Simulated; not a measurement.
# Al2O3: one atom moved over a plane, part 2 of 3

This session takes Al2O3 and sets out to map the energy of atom 1 (Al) over a plane.

DFT LDA, scalar-relativistic, plane waves, PAW. Earlier steps stand in the parts before.

## (11) At p = 0.300, q = 0.300

Contents of input.yaml:

```yaml
crystal:
  lattice:
    - [3.017482544, 0.0, 0.0]
    - [-1.508741272, 2.6132165386, 0.0]
    - [0.0, 0.0, 7.5746360022]
  atoms:
    - { symbol: Al, position: [0.1108892982, 0.0811766003, 0.3175568636] }
    - { symbol: Al, position: [0.0, 0.0, 0.722049] }
    - { symbol: O, position: [0.3333333333, 0.6666666667, 0.199454] }
    - { symbol: O, position: [0.6666666667, 0.3333333333, 0.800546] }
    - { symbol: O, position: [0.0, 0.0, 0.5] }
basis:
  ecutwfc: 420
kpoints:
  mp_grid: { grid: [12, 12, 4] }
hamiltonian:
  xc: lda
scf:
  occupations: { method: gaussian, width: 0.05 }
output:
  forces: true
  stress: true
  eigenvalues: true
```

The run is started by

```bash
dft run input.yaml --threads 1 --pin off --max-ram 2560MiB --backend cpu --events-out ev --progress --plain --runs-dir out
```

Standard output, shortened:

```text
Warning: RAYON_NUM_THREADS=1 ignored (pool sized by the plan → 1); use --threads N
[...]
Pseudopotentials: kind: paw
Pseudopotential: Al, paw, valence charge 3, recommended cutoff 420 eV (normal), Al.paw
Pseudopotential: O, paw, valence charge 6, recommended cutoff 420 eV (normal), O.paw
Functional definition: SPW92
[...]
Crystal: 5 atoms, lattice volume = 59.729 Å³
Basis set: ecut = 420 eV, 1165 PW (Γ)
[...]
  atom   5  O     -2.18270762    -2.15059915    14.94120285
[...]
--- Stress (GPa, compression-positive) ---
       -8.608457       2.400925      -8.824159
        2.400926      -8.832347     -11.026928
       -8.824160     -11.026925      46.845489
  P = ⅓ Tr σ = 9.8016 GPa (98.016 kbar)
--- Band table (eV; the first three rows and the last of 292) ---
  k-point 0: bands = ["-15.2761", "-14.1715", "-12.4918", "-2.3987", "0.3023", "0.3683", "0.3696", "2.1773", "2.3446", "2.4666", "2.7669", "3.7343", "6.7157", "8.7779", "11.4512", "14.1633"]
[...]
```

It took 62 s on 1 thread of Intel Xeon at 2.50GHz (Skylake/Cascade Lake), shared host; peak memory 0.57 GiB.

## (12) Point p = -0.300, q = -0.150

Changes to input.yaml since step 11:

```diff
@@ -6,3 +6,3 @@
   atoms:
-    - { symbol: Al, position: [0.1108892982, 0.0811766003, 0.3175568636] }
+    - { symbol: Al, position: [-0.1108892982, -0.0811766003, 0.2581480682] }
     - { symbol: Al, position: [0.0, 0.0, 0.722049] }
```

The run is started by

```bash
dft run input.yaml --threads 1 --pin off --max-ram 2560MiB --backend cpu --events-out ev --progress --plain --runs-dir out
```

Standard output, shortened:

```text
[...]
SCF converged after 8 iterations
Free energy (F): -2696.600015 eV
[...]
E sigma→0 (E₀):  -2696.600015 eV
Fermi energy:    5.988067 eV
[...]
--- Forces (eV/Å), atoms counted from 1 ---
  atom   1  Al     8.13059886     4.64778221     6.39377724
  atom   2  Al    -0.00896180    -0.00675908    -1.09983585
  atom   3  O     -7.85518276    -4.38824755    -2.75953492
[...]
--- Stress (GPa, compression-positive) ---
       14.042718      10.910535       7.792068
       10.910533      -2.665091       3.736723
        7.792070       3.736725     -20.196028
  P = ⅓ Tr σ = -2.9395 GPa (-29.395 kbar)
--- Band table (eV; the first three rows and the last of 292) ---
  k-point 0: bands = ["-15.4960", "-14.4203", "-11.0351", "-0.9982", "-0.6232", "-0.1207", "0.3970", "1.0630", "1.0643", "2.4605", "5.5369", "5.5550", "6.4173", "8.6879", "11.7136", "14.7085"]
[...]
```

Wall time 67 s (1 thread of Intel Xeon at 2.50GHz (Skylake/Cascade Lake), shared host); peak memory 0.57 GiB.

## (13) At p = -0.300, q = 0.150

Changes to input.yaml since step 12:

```diff
@@ -6,3 +6,3 @@
   atoms:
-    - { symbol: Al, position: [-0.1108892982, -0.0811766003, 0.2581480682] }
+    - { symbol: Al, position: [-0.1108892982, -0.0811766003, 0.2977539318] }
     - { symbol: Al, position: [0.0, 0.0, 0.722049] }
```

The run is started by

```bash
dft run input.yaml --threads 1 --pin off --max-ram 2560MiB --backend cpu --events-out ev --progress --plain --runs-dir out
```

Standard output, shortened:

```text
[...]
SCF converged after 7 iterations
Free energy (F): -2697.222669 eV
[...]
E sigma→0 (E₀):  -2697.222669 eV
Fermi energy:    5.193942 eV
[...]
--- Forces (eV/Å), atoms counted from 1 ---
  atom   1  Al     3.24639549     1.53221170    -4.53289199
  atom   2  Al     0.00922368     0.01092163     0.74699753
  atom   3  O     -3.78007674    -2.09525751     0.46915183
[...]
--- Stress (GPa, compression-positive) ---
       -2.983047       4.162727       9.693068
        4.162727      -7.672972       6.462531
        9.693067       6.462529      12.190052
  P = ⅓ Tr σ = 0.5113 GPa (5.113 kbar)
--- Band table (eV; the first three rows and the last of 292) ---
  k-point 0: bands = ["-14.9015", "-13.8895", "-12.8061", "-1.8248", "0.2859", "0.6665", "0.6671", "1.5814", "2.1866", "2.4706", "3.5314", "3.5656", "6.8217", "8.7421", "11.6360", "14.4369"]
[...]
```

Wall time 52 s (1 thread of Intel Xeon at 2.50GHz (Skylake/Cascade Lake), shared host); peak memory 0.57 GiB.

## (14) At p = -0.150, q = -0.300

Changes to input.yaml since step 13:

```diff
@@ -6,3 +6,3 @@
   atoms:
-    - { symbol: Al, position: [-0.1108892982, -0.0811766003, 0.2977539318] }
+    - { symbol: Al, position: [-0.0554446491, -0.0405883001, 0.2383451364] }
     - { symbol: Al, position: [0.0, 0.0, 0.722049] }
```

The run is started by

```bash
dft run input.yaml --threads 1 --pin off --max-ram 2560MiB --backend cpu --events-out ev --progress --plain --runs-dir out
```

Standard output, shortened:

```text
[...]
SCF converged after 7 iterations
Free energy (F): -2696.618308 eV
[...]
E sigma→0 (E₀):  -2696.618162 eV
Entropy (-TS):   -0.000294 eV (-0.059 meV/atom)
Fermi energy:    6.333610 eV
[...]
--- Forces (eV/Å), atoms counted from 1 ---
  atom   1  Al     3.40362264     2.42439853     6.44059229
  atom   2  Al    -0.00488639    -0.00422823    -1.87846135
  atom   3  O     -3.25796296    -2.28129298    -2.14905290
[...]
--- Stress (GPa, compression-positive) ---
        6.754260       5.291885       1.637423
        5.291886      -1.951579       0.873912
        1.637423       0.873910     -28.175487
  P = ⅓ Tr σ = -7.7909 GPa (-77.909 kbar)
--- Band table (eV; the first three rows and the last of 292) ---
  k-point 0: bands = ["-16.0878", "-14.3295", "-10.2859", "-1.2273", "-1.1290", "-0.6048", "-0.0390", "1.1465", "1.1467", "2.8302", "6.0412", "6.2877", "6.2906", "8.7488", "11.5811", "14.7652", "15.2287"]
[...]
```

It took 53 s on 1 thread of Intel Xeon at 2.50GHz (Skylake/Cascade Lake), shared host; peak memory 0.57 GiB.

## (15) At p = -0.150, q = 0.000

Changes to input.yaml since step 14:

```diff
@@ -6,3 +6,3 @@
   atoms:
-    - { symbol: Al, position: [-0.0554446491, -0.0405883001, 0.2383451364] }
+    - { symbol: Al, position: [-0.0554446491, -0.0405883001, 0.277951] }
     - { symbol: Al, position: [0.0, 0.0, 0.722049] }
```

The run is started by

```bash
dft run input.yaml --threads 1 --pin off --max-ram 2560MiB --backend cpu --events-out ev --progress --plain --runs-dir out
```

Standard output, shortened:

```text
[...]
SCF converged after 7 iterations
Free energy (F): -2697.932445 eV
[...]
E sigma→0 (E₀):  -2697.932445 eV
Fermi energy:    5.698993 eV
[...]
--- Forces (eV/Å), atoms counted from 1 ---
  atom   1  Al     1.91792018     1.34116538     0.75575109
  atom   2  Al    -0.00034460     0.00017961    -0.22310240
  atom   3  O     -1.90230568    -1.33145625     0.09684511
[...]
--- Stress (GPa, compression-positive) ---
       -4.829411       2.382572       2.893796
        2.382573      -8.373450       2.012627
        2.893796       2.012626      -8.500018
  P = ⅓ Tr σ = -7.2343 GPa (-72.343 kbar)
--- Band table (eV; the first three rows and the last of 292) ---
  k-point 0: bands = ["-14.7096", "-14.5035", "-11.9519", "-1.2606", "0.0874", "0.6289", "0.9129", "0.9131", "1.1968", "2.2678", "4.6047", "4.6106", "6.7859", "8.7733", "11.7785", "14.8872"]
[...]
```

It took 47 s on 1 thread of Intel Xeon at 2.50GHz (Skylake/Cascade Lake), shared host; peak memory 0.57 GiB.

## (16) Point p = -0.150, q = 0.300

Changes to input.yaml since step 15:

```diff
@@ -6,3 +6,3 @@
   atoms:
-    - { symbol: Al, position: [-0.0554446491, -0.0405883001, 0.277951] }
+    - { symbol: Al, position: [-0.0554446491, -0.0405883001, 0.3175568636] }
     - { symbol: Al, position: [0.0, 0.0, 0.722049] }
@@ -23 +23,5 @@
   eigenvalues: true
+  write_density: true
+  write_potential: true
+  elf: true
+  volumetric_format: npy
```

The run is started by

```bash
dft run input.yaml --threads 1 --pin off --max-ram 2560MiB --backend cpu --events-out ev --progress --plain --runs-dir out
```

Standard output, shortened:

```text
Warning: RAYON_NUM_THREADS=1 ignored (pool sized by the plan → 1); use --threads N
[...]
[... 4 set-up lines as earlier in the session ...]
[...]
Crystal: 5 atoms, lattice volume = 59.729 Å³
Basis set: ecut = 420 eV, 1165 PW (Γ)
[...]
  atom   5  O      1.27211839     1.28117383    17.83626668
[...]
--- Stress (GPa, compression-positive) ---
      -11.243970       0.485182       6.659151
        0.485183     -10.861132       6.128377
        6.659151       6.128375      56.579049
  P = ⅓ Tr σ = 11.4913 GPa (114.913 kbar)
--- Band table (eV; the first three rows and the last of 292) ---
  k-point 0: bands = ["-15.2817", "-14.1784", "-12.4718", "-2.3953", "0.3078", "0.3612", "0.3620", "2.2254", "2.2842", "2.3859", "3.0124", "3.4668", "6.7384", "8.8156", "11.4856", "14.2588", "15.1849"]
[...]
```

It took 72 s on 1 thread of Intel Xeon at 2.50GHz (Skylake/Cascade Lake), shared host; peak memory 0.56 GiB.

Density in a lattice plane of the grid's cell (edges 3.02 and 7.57 Å, at 0.000 of the third edge), which holds Al and O.

Ten even steps from ' ' (0.01 e/Å³) to '@' (7.89 e/Å³):
```
                    
                    
                    
                    
                    
                    
                    
....              ..
**==..          ..==
@@##::          ::##
**==..          ..==
....              ..
                    
                    
                    
                    
                    
                    
                    
                    
```
Columns run along the first of these edges and rows up along the second, over one cell in 10 and 20 even steps from the bottom left corner. Atoms in the plane (fractional): Al at (0.94, 0.32), Al at (0.00, 0.72), O at (0.00, 0.50).

ELF in the same plane.

Ten even steps from ' ' (0.00) to '@' (0.86):
```
          ..        
    ..--==++==--..  
  ..--++######++--..
    ==##%%%%%%##==  
    ::**######**::  
      --==++==--    
----::..........::--
@@@@%%==..  ..==%%@@
%%@@@@##::  ::##@@@@
..**@@##::  ::##@@**
%%@@@@##::  ::##@@@@
##%%##--..  ..--**##
    ....::::::..    
    ..==++++**==    
    ==**######**::  
  ..--**##%%##**--..
  ..::==**##**++::..
    ..::==++==::..  
        ......      
                    
```
Columns run along the first of these edges and rows up along the second, over one cell in 10 and 20 even steps from the bottom left corner. Atoms in the plane (fractional): Al at (0.94, 0.32), Al at (0.00, 0.72), O at (0.00, 0.50).

Both are smooth fields of the valence electrons: close to the nuclei they are not physical.

Maxima of ELF outside the ion cores: 0.87 beside O, off the lines to its neighbours, 0.7 Å from O; 0.86 in the shell around O, 0.6 Å from O; 0.85 on the O–Al line, 0.8 Å from O.

## (17) At p = 0.000, q = -0.150

Changes to input.yaml since step 16:

```diff
@@ -6,3 +6,3 @@
   atoms:
-    - { symbol: Al, position: [-0.0554446491, -0.0405883001, 0.3175568636] }
+    - { symbol: Al, position: [0.0, 0.0, 0.2581480682] }
     - { symbol: Al, position: [0.0, 0.0, 0.722049] }
```

The run is started by

```bash
dft run input.yaml --threads 1 --pin off --max-ram 2560MiB --backend cpu --events-out ev --progress --plain --runs-dir out
```

Standard output, shortened:

```text
[...]
SCF converged after 8 iterations
Free energy (F): -2697.712204 eV
[...]
E sigma→0 (E₀):  -2697.712204 eV
Fermi energy:    6.037552 eV
[...]
--- Forces (eV/Å), atoms counted from 1 ---
  atom   1  Al     0.00000000    -0.00000000     4.34127871
  atom   2  Al    -0.00000000     0.00000000    -1.14859042
  atom   3  O     -0.00000000     0.00000000    -0.89627775
[...]
--- Stress (GPa, compression-positive) ---
       -4.557843       0.000000      -0.000000
        0.000000      -4.557843      -0.000000
       -0.000000       0.000000     -21.617129
  P = ⅓ Tr σ = -10.2443 GPa (-102.443 kbar)
--- Band table (eV; the first three rows and the last of 69) ---
  k-point 0: bands = ["-15.4166", "-14.4025", "-11.0212", "-0.9448", "-0.1150", "-0.1150", "-0.1085", "1.0801", "1.0801", "2.5122", "5.5676", "5.5676", "6.5021", "8.7710", "11.7662", "14.8631", "15.3307"]
[...]
```

It took 21 s on 1 thread of Intel Xeon at 2.50GHz (Skylake/Cascade Lake), shared host; peak memory 0.38 GiB.

Density in a lattice plane of the grid's cell (edges 3.02 and 7.57 Å, at 0.000 of the third edge), which holds Al and O.

Values in e/Å³, 12 rows by 6 columns:
```
0.04 0.05 0.08 0.11 0.08 0.05
0.09 0.16 0.31 0.45 0.31 0.16
0.07 0.13 0.35 0.44 0.35 0.13
0.14 0.16 0.15 0.13 0.15 0.16
2.02 0.91 0.19 0.07 0.19 0.91
7.64 3.10 0.31 0.07 0.31 3.10
1.93 0.86 0.17 0.06 0.17 0.86
0.21 0.19 0.14 0.12 0.14 0.19
0.06 0.12 0.34 0.44 0.34 0.12
0.08 0.16 0.33 0.47 0.33 0.16
0.04 0.05 0.08 0.11 0.08 0.05
0.02 0.02 0.02 0.03 0.02 0.02
```
Columns run along the first of these edges and rows up along the second, over one cell in 6 and 12 even steps from the bottom left corner. Atoms in the plane (fractional): Al at (0.00, 0.26), Al at (0.00, 0.72), O at (0.00, 0.50).

ELF in the same plane.

Ten even steps from '0' (0.01) to '9' (0.83):
```
0000111000
0013454310
0136777631
0047888740
0026777620
0003444300
2221111122
9984101489
8997202799
2798202897
8997202799
9984101489
5531101135
0002444200
0016777610
0037888730
0136777631
0023555320
0000111000
0000000000
```
Columns run along the first of these edges and rows up along the second, over one cell in 10 and 20 even steps from the bottom left corner. Atoms in the plane (fractional): Al at (0.00, 0.26), Al at (0.00, 0.72), O at (0.00, 0.50).

Both are smooth fields of the valence electrons: close to the nuclei they are not physical.

Maxima of ELF outside the ion cores: 0.86 beside O, off the lines to its neighbours, 0.7 Å from O; 0.86 in the shell around O, 0.7 Å from O; 0.85 on the O–Al line, 0.8 Å from O.

## (18) At p = 0.000, q = 0.150

Changes to input.yaml since step 17:

```diff
@@ -6,3 +6,3 @@
   atoms:
-    - { symbol: Al, position: [0.0, 0.0, 0.2581480682] }
+    - { symbol: Al, position: [0.0, 0.0, 0.2977539318] }
     - { symbol: Al, position: [0.0, 0.0, 0.722049] }
@@ -23,5 +23 @@
   eigenvalues: true
-  write_density: true
-  write_potential: true
-  elf: true
-  volumetric_format: npy
```

The run is started by

```bash
dft run input.yaml --threads 1 --pin off --max-ram 2560MiB --backend cpu --events-out ev --progress --plain --runs-dir out
```

Standard output, shortened:

```text
[...]
SCF converged after 7 iterations
Free energy (F): -2697.597640 eV
[...]
E sigma→0 (E₀):  -2697.597640 eV
Fermi energy:    5.198181 eV
[...]
--- Forces (eV/Å), atoms counted from 1 ---
  atom   1  Al    -0.00000000    -0.00000000    -7.62530888
  atom   2  Al     0.00000000     0.00000000     0.70933887
  atom   3  O      0.00000000     0.00000000     1.99124358
[...]
--- Stress (GPa, compression-positive) ---
      -10.958634       0.000000      -0.000000
        0.000000     -10.958634      -0.000000
       -0.000000       0.000000      15.518079
  P = ⅓ Tr σ = -2.1331 GPa (-21.331 kbar)
--- Band table (eV; the first three rows and the last of 69) ---
  k-point 0: bands = ["-14.8994", "-13.8274", "-12.8001", "-1.8355", "0.3066", "0.6670", "0.6670", "2.0435", "2.0435", "2.2185", "3.5172", "3.5172", "6.8778", "8.8519", "11.6648", "14.5775"]
[...]
```

Run time: 12 s. Hardware: 1 thread of Intel Xeon at 2.50GHz (Skylake/Cascade Lake), shared host; peak memory 0.37 GiB.

(Continued in part 3 of 3.)
